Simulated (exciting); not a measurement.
# IrRh3 (Pm-3m) in exciting: reference runs

Reference runs on IrRh3: the cell as given.

All numbers are computed with exciting sodium; they aren't measurements. Logs are shortened: lines on timing, memory, paths and dates and some standing lists are left out, and cuts for length are marked.

### 1 Starting point

Symmetry: Pm-3m, No. 221, cubic system. The conventional cell has a = 3.817 Å, b = 3.817 Å, c = 3.817 Å, α = 90.00°, β = 90.00°, γ = 90.00°. Ir (site symmetry m-3m) has 12 Rh at 2.70 Å as nearest neighbours. Rh (site symmetry 4/mmm) is surrounded by 4 Ir at 2.70 Å and 8 Rh at 2.70 Å.

The cell comes from a database or a generator and needn't be the stable form of this composition.

### 2 Single point, PBEsol

Input file input.xml:

```xml
<input>
  <title>IrRh3</title>
  <structure speciespath="./" tshift="false">
    <crystal scale="1">
      <basevect>7.213198549285 0.000000000000 0.000000000000</basevect>
      <basevect>0.000000000000 7.213198549285 0.000000000000</basevect>
      <basevect>0.000000000000 0.000000000000 7.213198549285</basevect>
    </crystal>
    <species speciesfile="Ir.xml" rmt="2.3">
      <atom coord="0.000000000000 0.000000000000 0.000000000000"/>
    </species>
    <species speciesfile="Rh.xml" rmt="2.3">
      <atom coord="0.500000000000 0.500000000000 0.000000000000"/>
      <atom coord="0.500000000000 0.000000000000 0.500000000000"/>
      <atom coord="0.000000000000 0.500000000000 0.500000000000"/>
    </species>
  </structure>
  <groundstate do="fromscratch" ngridk="7 7 7" rgkmax="9" gmaxvr="14" lmaxapw="10" lmaxmat="10" lmaxvr="8" xctype="GGA_PBE_SOL" stype="Fermi Dirac" swidth="0.00183747" nempty="30" ValenceRelativity="iora*" epsengy="1e-05" epspot="1e-05" maxscl="60" tforce="true" outputlevel="normal"/>
</input>
```

Potentials or basis: all-electron LAPW+lo, shipped species files, valence relativity iora*.

Command:

```
> OMP_NUM_THREADS=1 exciting_smp
```

INFO.OUT:

```text
================================================================================
EXCITING SODIUM started
[... 10 lines left out ...]

 Lattice vectors (cartesian) :
      7.2131985493      0.0000000000      0.0000000000
      0.0000000000      7.2131985493      0.0000000000
      0.0000000000      0.0000000000      7.2131985493

 Reciprocal lattice vectors (cartesian) :
      0.8710678438      0.0000000000      0.0000000000
      0.0000000000      0.8710678438      0.0000000000
      0.0000000000      0.0000000000      0.8710678438

 Unit cell volume                           :     375.3044034408
 Brillouin zone volume                      :       0.6609307303

 Species :    1 (Ir)
     parameters loaded from                 :    Ir.xml
     name                                   :    iridium
     nuclear charge                         :     -77.00000000
     electronic charge                      :      77.00000000
     atomic mass                            :  350390.15590000
     muffin-tin radius                      :       2.30000000
     # of radial points in muffin-tin       :     450

     atomic positions (lattice) :
       1 :   0.00000000  0.00000000  0.00000000

 Species :    2 (Rh)
     parameters loaded from                 :    Rh.xml
     name                                   :    rhodium
     nuclear charge                         :     -45.00000000
     electronic charge                      :      45.00000000
     atomic mass                            :  187585.25100000
     muffin-tin radius                      :       2.30000000
     # of radial points in muffin-tin       :     400

     atomic positions (lattice) :
       1 :   0.50000000  0.50000000  0.00000000
       2 :   0.50000000  0.00000000  0.50000000
       3 :   0.00000000  0.50000000  0.50000000

 Total number of atoms per unit cell        :       4

 Spin treatment                             :    spin-unpolarised

 Number of Bravais lattice symmetries       :      48
 Number of crystal symmetries               :      48

 k-point grid                               :       7    7    7
 Total number of k-points                   :      20
 k-point set is reduced with crystal symmetries

 R^MT_min * |G+k|_max (rgkmax)              :       9.00000000
 Species with R^MT_min                      :       1 (Ir)
 Maximum |G+k| for APW functions            :       3.91304348
 Maximum |G| for potential and density      :      14.00000000

 G-vector grid sizes                        :      36    36    36
 Total number of G-vectors                  :   17365

 Maximum angular momentum used for
     APW functions                          :      10
     computing H and O matrix elements      :      10
     potential and density                  :       8
     inner part of muffin-tin               :       2

 Total nuclear charge                       :    -212.00000000
 Total electronic charge                    :     212.00000000
 Total core charge                          :     132.00000000
 Total valence charge                       :      80.00000000

 Number of empty states                     :      30
 Total number of valence states             :      71

 Maximum Hamiltonian size                   :     454
 Maximum number of plane-waves              :     389
 Total number of local-orbitals             :      65

 Exchange-correlation type                  :      22
     PBEsol, Phys. Rev. Lett. 100, 136406 (2008)
     Generalised gradient approximation (GGA)

 Smearing scheme                            :    Fermi-Dirac
 Smearing width                             :       0.00183747

 Using multisecant Broyden potential mixing
[... 16 lines left out ...]
+ SCF iteration number :    1                                                  +
++++++++++++++++++++++++++++++++++++++++++++++++++++++++++++++++++++++++++++++++
 Total energy                               :    -32165.72882262
 _______________________________________________________________
 Fermi energy                               :         0.52556187
 Kinetic energy                             :     35318.53725791
 Coulomb energy                             :    -66731.63680447
 Exchange energy                            :      -739.17502953
 Correlation energy                         :       -13.45424654

 DOS at Fermi energy (states/Ha/cell)       :       154.10107724

 Electron charges :
     core                                   :       132.00000000
     core leakage                           :         0.00311856
     valence                                :        80.00000000
     interstitial                           :         8.52040886
     charge in muffin-tin spheres :
                  atom     1    Ir          :        75.30964782
                  atom     2    Rh          :        42.72331444
                  atom     3    Rh          :        42.72331444
                  atom     4    Rh          :        42.72331444
     total charge in muffin-tins            :       203.47959114
     total charge                           :       212.00000000

++++++++++++++++++++++++++++++++++++++++++++++++++++++++++++++++++++++++++++++++
+ SCF iteration number :    2                                                  +
++++++++++++++++++++++++++++++++++++++++++++++++++++++++++++++++++++++++++++++++
 Total energy                               :    -32170.38973741
 _______________________________________________________________
 Fermi energy                               :         0.49856082
 Kinetic energy                             :     35326.17630735
 Coulomb energy                             :    -66743.02050287
 Exchange energy                            :      -740.09231894
 Correlation energy                         :       -13.45322295
[... 497 lines left out ...]
 DOS at Fermi energy (states/Ha/cell)       :       141.49444464

 Electron charges :
     core                                   :       132.00000000
     core leakage                           :         0.00297251
     valence                                :        80.00000000
     interstitial                           :         7.77553694
     charge in muffin-tin spheres :
                  atom     1    Ir          :        74.64905781
                  atom     2    Rh          :        43.19180175
                  atom     3    Rh          :        43.19180175
                  atom     4    Rh          :        43.19180175
     total charge in muffin-tins            :       204.22446306
     total charge                           :       212.00000000

 RMS change in effective potential (target) :  0.750998E-09  ( 0.100000E-04)
 Absolute change in total energy   (target) :  0.619140E-06  ( 0.100000E-04)
 Charge distance                   (target) :  0.505593E-09  ( 0.100000E-04)
 Abs. change in max-nonIBS-force   (target) :   0.00000      ( 0.500000E-04)

++++++++++++++++++++++++++++++++++++++++++++++++++++++++++++++++++++++++++++++++
| Convergency criteria checked for the last 2 iterations                       +
| Convergence targets achieved. Performing final SCF iteration                 +
++++++++++++++++++++++++++++++++++++++++++++++++++++++++++++++++++++++++++++++++
 Total energy                               :    -32201.83391035
 _______________________________________________________________
 Fermi energy                               :         0.47458852
 Kinetic energy                             :     35300.58873748
 Coulomb energy                             :    -66748.62290735
 Exchange energy                            :      -740.34524764
 Correlation energy                         :       -13.45449284

 DOS at Fermi energy (states/Ha/cell)       :       141.49444489

 Electron charges :
     core                                   :       132.00000000
     core leakage                           :         0.00297251
     valence                                :        80.00000000
     interstitial                           :         7.77553694
     charge in muffin-tin spheres :
                  atom     1    Ir          :        74.64905781
                  atom     2    Rh          :        43.19180175
                  atom     3    Rh          :        43.19180175
                  atom     4    Rh          :        43.19180175
     total charge in muffin-tins            :       204.22446306
     total charge                           :       212.00000000

++++++++++++++++++++++++++++++++++++++++++++++++++++++++++++++++++++++++++++++++
+ Self-consistent loop stopped                                                 +
++++++++++++++++++++++++++++++++++++++++++++++++++++++++++++++++++++++++++++++++
 STATE.OUT is written

--------------------------------------------------------------------------------
- Writing atomic positions and forces                                          -
--------------------------------------------------------------------------------

 Atomic positions (lattice) :
 atom     1  Ir  :     0.00000000    0.00000000    0.00000000
 atom     2  Rh  :     0.50000000    0.50000000    0.00000000
 atom     3  Rh  :     0.50000000    0.00000000    0.50000000
 atom     4  Rh  :     0.00000000    0.50000000    0.50000000

 Total atomic forces including IBS (cartesian) :
 atom     1  Ir  :    -0.00000000   -0.00000000    0.00000000
 atom     2  Rh  :     0.00000000   -0.00000000   -0.00000000
 atom     3  Rh  :     0.00000000    0.00000000    0.00000000
 atom     4  Rh  :    -0.00000000   -0.00000000    0.00000000

 Atomic force components including IBS (cartesian) :
 atom     1  Ir  :     0.00000000    0.00000000    0.00000000   HF force
                 :    -0.00000000    0.00000000    0.00000000   core correction
                 :    -0.00000000    0.00000000   -0.00000000   IBS correction
 atom     2  Rh  :    -0.00000000    0.00000000    0.00000000   HF force
                 :     0.00000000    0.00000000    0.00000000   core correction
                 :     0.00000000   -0.00000000   -0.00000000   IBS correction
 atom     3  Rh  :    -0.00000000    0.00000000    0.00000000   HF force
                 :    -0.00000000    0.00000000    0.00000000   core correction
                 :     0.00000000   -0.00000000    0.00000000   IBS correction
 atom     4  Rh  :     0.00000000    0.00000000    0.00000000   HF force
                 :     0.00000000    0.00000000    0.00000000   core correction
                 :     0.00000000   -0.00000000   -0.00000000   IBS correction

********************************************************************************
* Groundstate module stopped                                                   *
********************************************************************************

--------------------------------------------------------------------------------
- CAUTION! Warnings have been written in file WARNING.OUT !                    -
--------------------------------------------------------------------------------
================================================================================
| EXCITING SODIUM stopped                                                      =
================================================================================
```

Run time: 2.1 min. Hardware: 1 thread of AMD EPYC 7R13 (Zen 3), shared host; peak memory 0.19 GiB.

What came out:

```
Free energy                                       : -876256.5840 eV
Band gap on the k mesh                            : none (metal or under the smearing width)
All electrons inside the program's atomic spheres : Ir 74.65; Rh 43.19 (radii Ir 2.3, Rh 2.3 bohr)
```

Caveat: the log's total energy holds no entropy term; the free energy is that total less TS from the occupations.
